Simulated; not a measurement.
# Al2Cu(110) (I4/mcm bulk, slab 8 Å thick) with one adsorbed N2 per surface cell: what a tunnelling microscope would see, part 3 of 4

The task: relax Al2Cu(110) (I4/mcm bulk, slab 8 Å thick) with one adsorbed N2 per surface cell and compute the vacuum tail of its states by energy, as an STM tip samples it, and see how charge moves on adsorption.

DFT PBE+D3(BJ), scalar-relativistic, plane waves, PAW. Earlier steps stand in the parts before.

**6. Slab and adsorbate together, for the difference**

input.yaml reads:

```yaml
crystal:
  lattice:
    - [4.877, 0.0, 0.0]
    - [-2.4385, 4.29001684, 0.0]
    - [0.0, 0.0, 31.8000338087]
  atoms:
    - { symbol: Al, position: [0.4081, 0.8162, 0.3144650745] }
    - { symbol: Al, position: [0.0919, 0.1838, 0.3144650745] }
    - { symbol: Al, position: [0.75, 0.5, 0.3571223723] }
    - { symbol: Cu, position: [0.75, 0.0, 0.3819180987] }
    - { symbol: Cu, position: [0.25, 0.0, 0.3819180987] }
    - { symbol: Al, position: [0.25, 0.5, 0.4067138335] }
    - { symbol: Al, position: [0.90574403, 0.81148806, 0.4473738153] }
    - { symbol: Al, position: [0.5918120136, 0.1836240271, 0.4476651379] }
    - { symbol: Al, position: [0.2459502641, 0.4919005282, 0.4908855391] }
    - { symbol: Cu, position: [0.2479824335, -0.0056823255, 0.5135368892] }
    - { symbol: Cu, position: [0.746335241, -0.0056823255, 0.5135368892] }
    - { symbol: Al, position: [0.7482568834, 0.4965137667, 0.5392929908] }
    - { symbol: Al, position: [0.3986903193, 0.7973806387, 0.5793698982] }
    - { symbol: Al, position: [0.0874576868, 0.1749153736, 0.578751102] }
    - { symbol: "N", position: [0.4448323621, 0.8896647242, 0.6424373446] }
    - { symbol: "N", position: [0.4640913065, 0.928182613, 0.6773158712] }
basis:
  ecutwfc: 420.0
  fft_grid_basis: typed
kpoints:
  mp_grid: { grid: [6, 6, 1] }
hamiltonian:
  xc: pbe
  dispersion: d3bj
scf:
  occupations: { method: gaussian, width: 0.1 }
output:
  forces: true
  eigenvalues: true
  write_density: true
  volumetric_format: npy
  bader: true
efield:
  axis: 3
  dipole_correction: true
  ramp_width: 0.04
checkpoint:
  read: start.run
  write: ck
  compress: false
  write_wavefunctions: false
  write_every: 100000
```

Run with:

```bash
$ dft run input.yaml --threads 2 --pin off --max-ram 4423MiB --backend cpu --events-out ev --progress --plain --runs-dir out
```

Standard output:

```text
Warning: RAYON_NUM_THREADS=2 ignored (pool sized by the plan → 2); use --threads N
Engine: dft, x86_64-unknown-linux-gnu
Pseudopotentials: kind: paw
Pseudopotential: Al, paw, valence charge 3, recommended cutoff 420 eV (normal), Al.paw
Pseudopotential: Cu, paw, valence charge 19, recommended cutoff 420 eV (normal), Cu.paw
Pseudopotential: N, paw, valence charge 5, recommended cutoff 420 eV (normal), N.paw
Functional definition: PBE
  parameter kappa = 0.804
  parameter beta = 0.06672455060314922
  exchange = pbe_x(kappa = kappa, mu = beta*pi^2/3)
  correlation = pbe_c(beta = beta)
Crystal: 16 atoms, lattice volume = 665.333 Å³
Basis set: ecut = 420 eV, 12985 PW (Γ), exchange–correlation on 72×72×432 points (8 copies of the dense FFT grid, shifted against one another)
Bands: 74, of which v1, the nominal top of the filled ones, is band 58 counted from 1 (57 counted from 0)
Symmetry: 2 space group operations
Space group: Cm (ITA 8), of the structure as read, at distance tolerance 8.7e-5 Å
k-points: 13 of 36 (time reversal used)
Non-local potential: Al, projectors of the file, l = 0: 2, l = 1: 2, l = 2: 1
Non-local potential: Cu, projectors of the file, l = 0: 3, l = 1: 2, l = 2: 3, l = 3: 1
Non-local potential: N, projectors of the file, l = 0: 2, l = 1: 2, l = 2: 1
PAW form: soft (Blöchl's): semilocal exchange-correlation on the pseudo side does not see the compensation charge
PAW one-centre angular grid: Al, 110 points (default); XC on 64 Gauss nodes
PAW one-centre angular grid: Cu, 590 points (default); XC on 64 Gauss nodes
PAW one-centre angular grid: N, 110 points (default); XC on 64 Gauss nodes
Initial density: read from a saved state, or passed on in memory by an earlier SCF of this step, an earlier step, the calling program or the single point that the run made first
Stability of the state it starts from, as read at its close in the unpolarized treatment: not read negative (Ritz values of 1 − χ₀K, real part plus size of imaginary part, from 1.1 to 1.2, by its mixing steps under the symmetry group of the SCF that read it)
Initial wavefunctions: pseudopotential atomic-orbital guess
Functional: x = pbe(κ = 0.804, μ = 0.2195149727645171), c = pbe(β = 0.06672455060314922)
iter 1 solved again at ethr=2.29e-6 eV; its pass at ethr=3.10e-3 eV (dr2=2.66e-3 eV) is discarded
SCF iter   1: F=—  HF=-32647.186744 eV  |F-HF|=—  |Δ(HF+E_count)|=         —  Δρ=3.88e-6  dr2=8.36e-8  ethr=2.29e-6  p=0.025 e·Å  D=6.81e-3 V/Å  ΔV_dip=-0.22 eV  dr2_dipole=4.22e-9  V_vac-E_F(+/−)=4.15/4.36 eV  ⟨swp⟩=3.8  Hψ=7624  notcnv=0
efield: sawtooth ramp at fractional position 0.9800 (handed on by an earlier solve), width 0.0400; the density the first Hamiltonian is built on has a dipole p = 0.025 e·Å; the dipole correction subtracts the counter field D = 6.81e-3 V/Å, which shifts the + side's vacuum level by -0.22 eV against the − side's; the planar-averaged density in the ramp window peaks in size at 6.6e-6 e/Å³
eigensolver tolerance schedule: the retry pair's looser diagonalisation over-reported the residual by 31769.95 of it (diagonalisation noise at an unbounded share of the residual, at the tolerance the schedule requests for it); recorded, not acted on — ethr = c·dr2/N_el stays at c = 1.0e-1
preconditioner: auto → LDOS  [metal: Δε(μ)=0.084 eV  Ē_g=6.940 eV  σ=0.100 eV  W_gap=0.39  n_scr=110 (ndim 8)  ℏωp=13.0 eV  f_vac=0.578  D(μ)=6.81/eV (n_scr^D=12)  β→1.0]
SCF iter   2: F=—  HF=-32647.186770 eV  |F-HF|=—  |Δ(HF+E_count)|=   2.60e-5  Δρ=1.16e-5  dr2=5.39e-7  ethr=7.21e-11  p=0.025 e·Å  D=6.81e-3 V/Å  ΔV_dip=-0.22 eV  dr2_dipole=4.00e-9  V_vac-E_F(+/−)=4.15/4.36 eV  ⟨swp⟩=17.9  Hψ=6333  notcnv=0
SCF iter   3: F=-32647.186770 eV  HF=-32647.186769 eV  |F-HF|=2.78e-8  |Δ(HF+E_count)|=   8.49e-8  Δρ=8.20e-7  dr2=1.10e-8  ethr=7.21e-11  p=0.025 e·Å  D=6.81e-3 V/Å  ΔV_dip=-0.22 eV  dr2_dipole=1.31e-9  V_vac-E_F(+/−)=4.15/4.36 eV  ⟨swp⟩=3.0  Hψ=3478  notcnv=0
SCF 1 converged in 3 iterations: F = -32647.186770 eV  dr2 = 1.10e-8
SCF converged after 3 iterations
Free energy (F): -32647.186770 eV
Harris-Foulkes:  -32647.186769 eV  (|F-HF|=2.78e-8)
Internal energy: -32647.152713 eV  (E = F + TS)
E sigma→0 (E₀):  -32647.169741 eV
Entropy (-TS):   -0.034057 eV (-2.129 meV/atom)
Fermi energy:    0.713359 eV
Dipole field:    D = 0.006833 V/Å  (p = 0.025122 e·Å, saw-weighted, corrected)
Work function:   Φ+ = 4.1474 eV   Φ− = 4.3647 eV
Levels:          The Fermi level and band energies are counted from a zero that moves with the ramp; work functions are not
--- Per-component energies (eV) ---
  E_band       = -2963.487765
  E_kinetic    = 1672.362636
  E_local      = -168603.378140  (includes V_loc(G=0)·N_el)
  E_nonlocal   = 1735.464237
  E_hartree    = 82488.029223
  E_xc         = -869.783656
  E_vxc        = -896.483095  (∫ρ·V_xc dr)
  E_paw        = -11560.410024  (= ΣΔE_a)
  E_vpaw       = -1848.351113  (= ΣTr[D̂ρ^β])
  E_aug_tail   = 0.001325  (compensation charges beyond the density's cutoff)
  E_efield     = 0.000086  (sawtooth field / dipole correction)
  E_vefield    = 0.857459  (∫n·V_field dr)
  E_ewald      = 62495.080923
  E_disp       = -4.519323  (pairwise vdW)
  E_smearing   = -0.034057  (= −TS)
  E_closure    = -0.000000  (closes the sum)
  Σ components = -32647.186770   (vs F -32647.186770, Δ=0.00e0)
--- Forces (eV/Å), atoms counted from 1 ---
  atom   1  Al     0.00000000     0.14086266     0.05935937
  atom   2  Al     0.00000000    -0.09386157     0.07770758
  atom   3  Al     0.00000000    -0.02889771     0.01310521
  atom   4  Cu    -0.04715938    -0.01041507     0.06260502
  atom   5  Cu     0.04715938    -0.01041507     0.06260502
  atom   6  Al     0.00000000    -0.00035009    -0.27048260
  atom   7  Al     0.00000000     0.00008271     0.00093905
  atom   8  Al     0.00000000     0.00008366     0.00067363
  atom   9  Al     0.00000000     0.00055409     0.00130041
  atom  10  Cu     0.00069310    -0.00049118    -0.00354856
  atom  11  Cu    -0.00069310    -0.00049118    -0.00354856
  atom  12  Al     0.00000000     0.00053385    -0.00221952
  atom  13  Al     0.00000000     0.00174285     0.00410340
  atom  14  Al     0.00000000    -0.00044156    -0.00138940
  atom  15  N      0.00000000     0.00286144     0.00095517
  atom  16  N      0.00000000    -0.00136754    -0.00216980
  max |Σ_I F_I| component: 9.70e-6 eV/Å
--- Band table (eV; the first three rows and the last of 13) ---
  k-point 0: bands = ["-113.1797", "-113.1710", "-113.0610", "-113.0523", "-70.5650", "-70.5494", "-70.5427", "-70.5405", "-70.5382", "-70.4567", "-70.4397", "-70.4293", "-70.4260", "-70.4259", "-70.4186", "-70.3377", "-23.5600", "-10.8971", "-9.9440", "-9.0092", "-7.4160", "-7.2025", "-7.1942", "-6.6356", "-5.4953", "-4.7346", "-4.6715", "-4.5544", "-4.5260", "-4.4920", "-4.3947", "-4.2551", "-3.8879", "-3.6642", "-3.6558", "-3.4781", "-3.4546", "-3.2774", "-3.2366", "-3.0967", "-2.9657", "-2.6767", "-2.6618", "-2.5473", "-2.5399", "-2.2433", "-2.1727", "-2.0302", "-2.0231", "-1.4191", "-1.3227", "-1.2125", "-0.9013", "-0.7448", "-0.3532", "-0.3453", "-0.2477", "0.0082", "0.0321", "0.3652", "1.0731", "1.1723", "1.5016", "1.5639", "1.7880", "1.8559", "2.0465", "2.4150", "2.7720", "2.8918", "3.1521", "3.2338", "3.5634", "3.6696"]
  k-point 1: bands = ["-113.1797", "-113.1710", "-113.0610", "-113.0523", "-70.5650", "-70.5494", "-70.5427", "-70.5405", "-70.5382", "-70.4567", "-70.4397", "-70.4293", "-70.4260", "-70.4259", "-70.4186", "-70.3377", "-23.5595", "-10.8746", "-9.7248", "-8.7910", "-7.2880", "-7.1996", "-7.1776", "-6.5939", "-5.3491", "-5.0895", "-4.6769", "-4.6425", "-4.5463", "-4.4996", "-4.4487", "-4.2738", "-4.0515", "-3.9260", "-3.8611", "-3.4357", "-3.3875", "-3.3734", "-3.3105", "-3.2624", "-3.2332", "-3.2135", "-2.7110", "-2.6767", "-2.6637", "-2.6037", "-2.5473", "-2.5419", "-1.9834", "-1.8137", "-1.5754", "-1.4078", "-1.0716", "-0.7233", "-0.7039", "0.0761", "0.1794", "0.3205", "0.5692", "0.7609", "1.3464", "1.6591", "1.7514", "1.8133", "2.1184", "2.2237", "2.5117", "2.5864", "2.7134", "3.0324", "3.3007", "3.8458", "4.1110", "4.2145"]
  k-point 2: bands = ["-113.1797", "-113.1710", "-113.0610", "-113.0523", "-70.5650", "-70.5494", "-70.5427", "-70.5405", "-70.5383", "-70.4567", "-70.4397", "-70.4293", "-70.4260", "-70.4260", "-70.4186", "-70.3377", "-23.5586", "-10.8342", "-9.0657", "-8.1429", "-7.2906", "-7.2105", "-6.8166", "-6.5231", "-6.3996", "-5.6716", "-4.9400", "-4.6587", "-4.6218", "-4.4581", "-4.3988", "-4.3772", "-4.3165", "-4.2720", "-4.1156", "-3.8336", "-3.6332", "-3.4578", "-3.4549", "-3.3275", "-3.3237", "-3.2538", "-3.1809", "-3.1657", "-2.6766", "-2.6675", "-2.5525", "-2.5474", "-2.5454", "-2.4289", "-1.7128", "-1.5432", "-1.4656", "-1.1669", "-0.9201", "-0.1444", "0.1986", "0.6333", "0.7233", "1.5128", "1.6066", "1.9070", "2.0568", "2.3358", "2.9438", "3.1196", "3.4087", "3.6715", "3.7083", "3.9300", "4.2807", "4.6156", "4.7539", "4.8515"]
  k-point 12: bands = ["-113.1755", "-113.1751", "-113.0567", "-113.0566", "-70.5493", "-70.5487", "-70.5451", "-70.5448", "-70.5040", "-70.5008", "-70.4307", "-70.4307", "-70.4231", "-70.4231", "-70.3850", "-70.3849", "-23.5579", "-10.8113", "-8.3578", "-7.4876", "-7.2806", "-7.2384", "-7.0776", "-6.6715", "-6.1736", "-5.9883", "-5.8685", "-5.1040", "-5.0073", "-4.5197", "-4.3083", "-4.0974", "-3.9204", "-3.7617", "-3.7169", "-3.6822", "-3.6140", "-3.5952", "-3.5718", "-3.5292", "-3.4354", "-3.4317", "-3.4192", "-3.4031", "-3.2959", "-3.1219", "-3.0097", "-2.8412", "-2.6842", "-2.5481", "-2.0243", "-1.7598", "-1.1863", "-0.8088", "-0.6831", "-0.0952", "0.1179", "0.7366", "1.0536", "1.2029", "1.6440", "1.7624", "1.9289", "2.2612", "2.6399", "3.3938", "3.6463", "3.7700", "4.1030", "4.2488", "4.9704", "5.2664", "5.4066", "5.6004"]
--- Bader charges: 16 sites ---
  site symbol  charge [e]  shift [e]
     0     Al      0.3389     0.0007
     1     Al      0.3443     0.0001
     2     Al      0.8914     0.0021
     3     Cu     -1.6721     0.0030
     4     Cu     -1.6721     0.0030
     5     Al      0.8358     0.0012
     6     Al      0.9076     0.0017
     7     Al      0.9179     0.0017
     8     Al      0.8910     0.0018
     9     Cu     -1.6842     0.0033
    10     Cu     -1.6841     0.0033
    11     Al      0.8778     0.0019
    12     Al      0.7064     0.0015
    13     Al      0.3697     0.0027
    14      N     -0.4239     0.0024
    15      N      0.0557     0.0021
  estimated error of the sums over rays = 7.7e-4 e
```

It took 1.9 min on 2 threads of Intel Xeon Platinum 8488C (Sapphire Rapids), shared host; peak memory 1.2 GiB.

From the log: work function 4.15 eV (top face), 4.36 eV (bottom face); dipole along +c 0.025 e·Å per cell.

(Continued in part 4 of 4.)
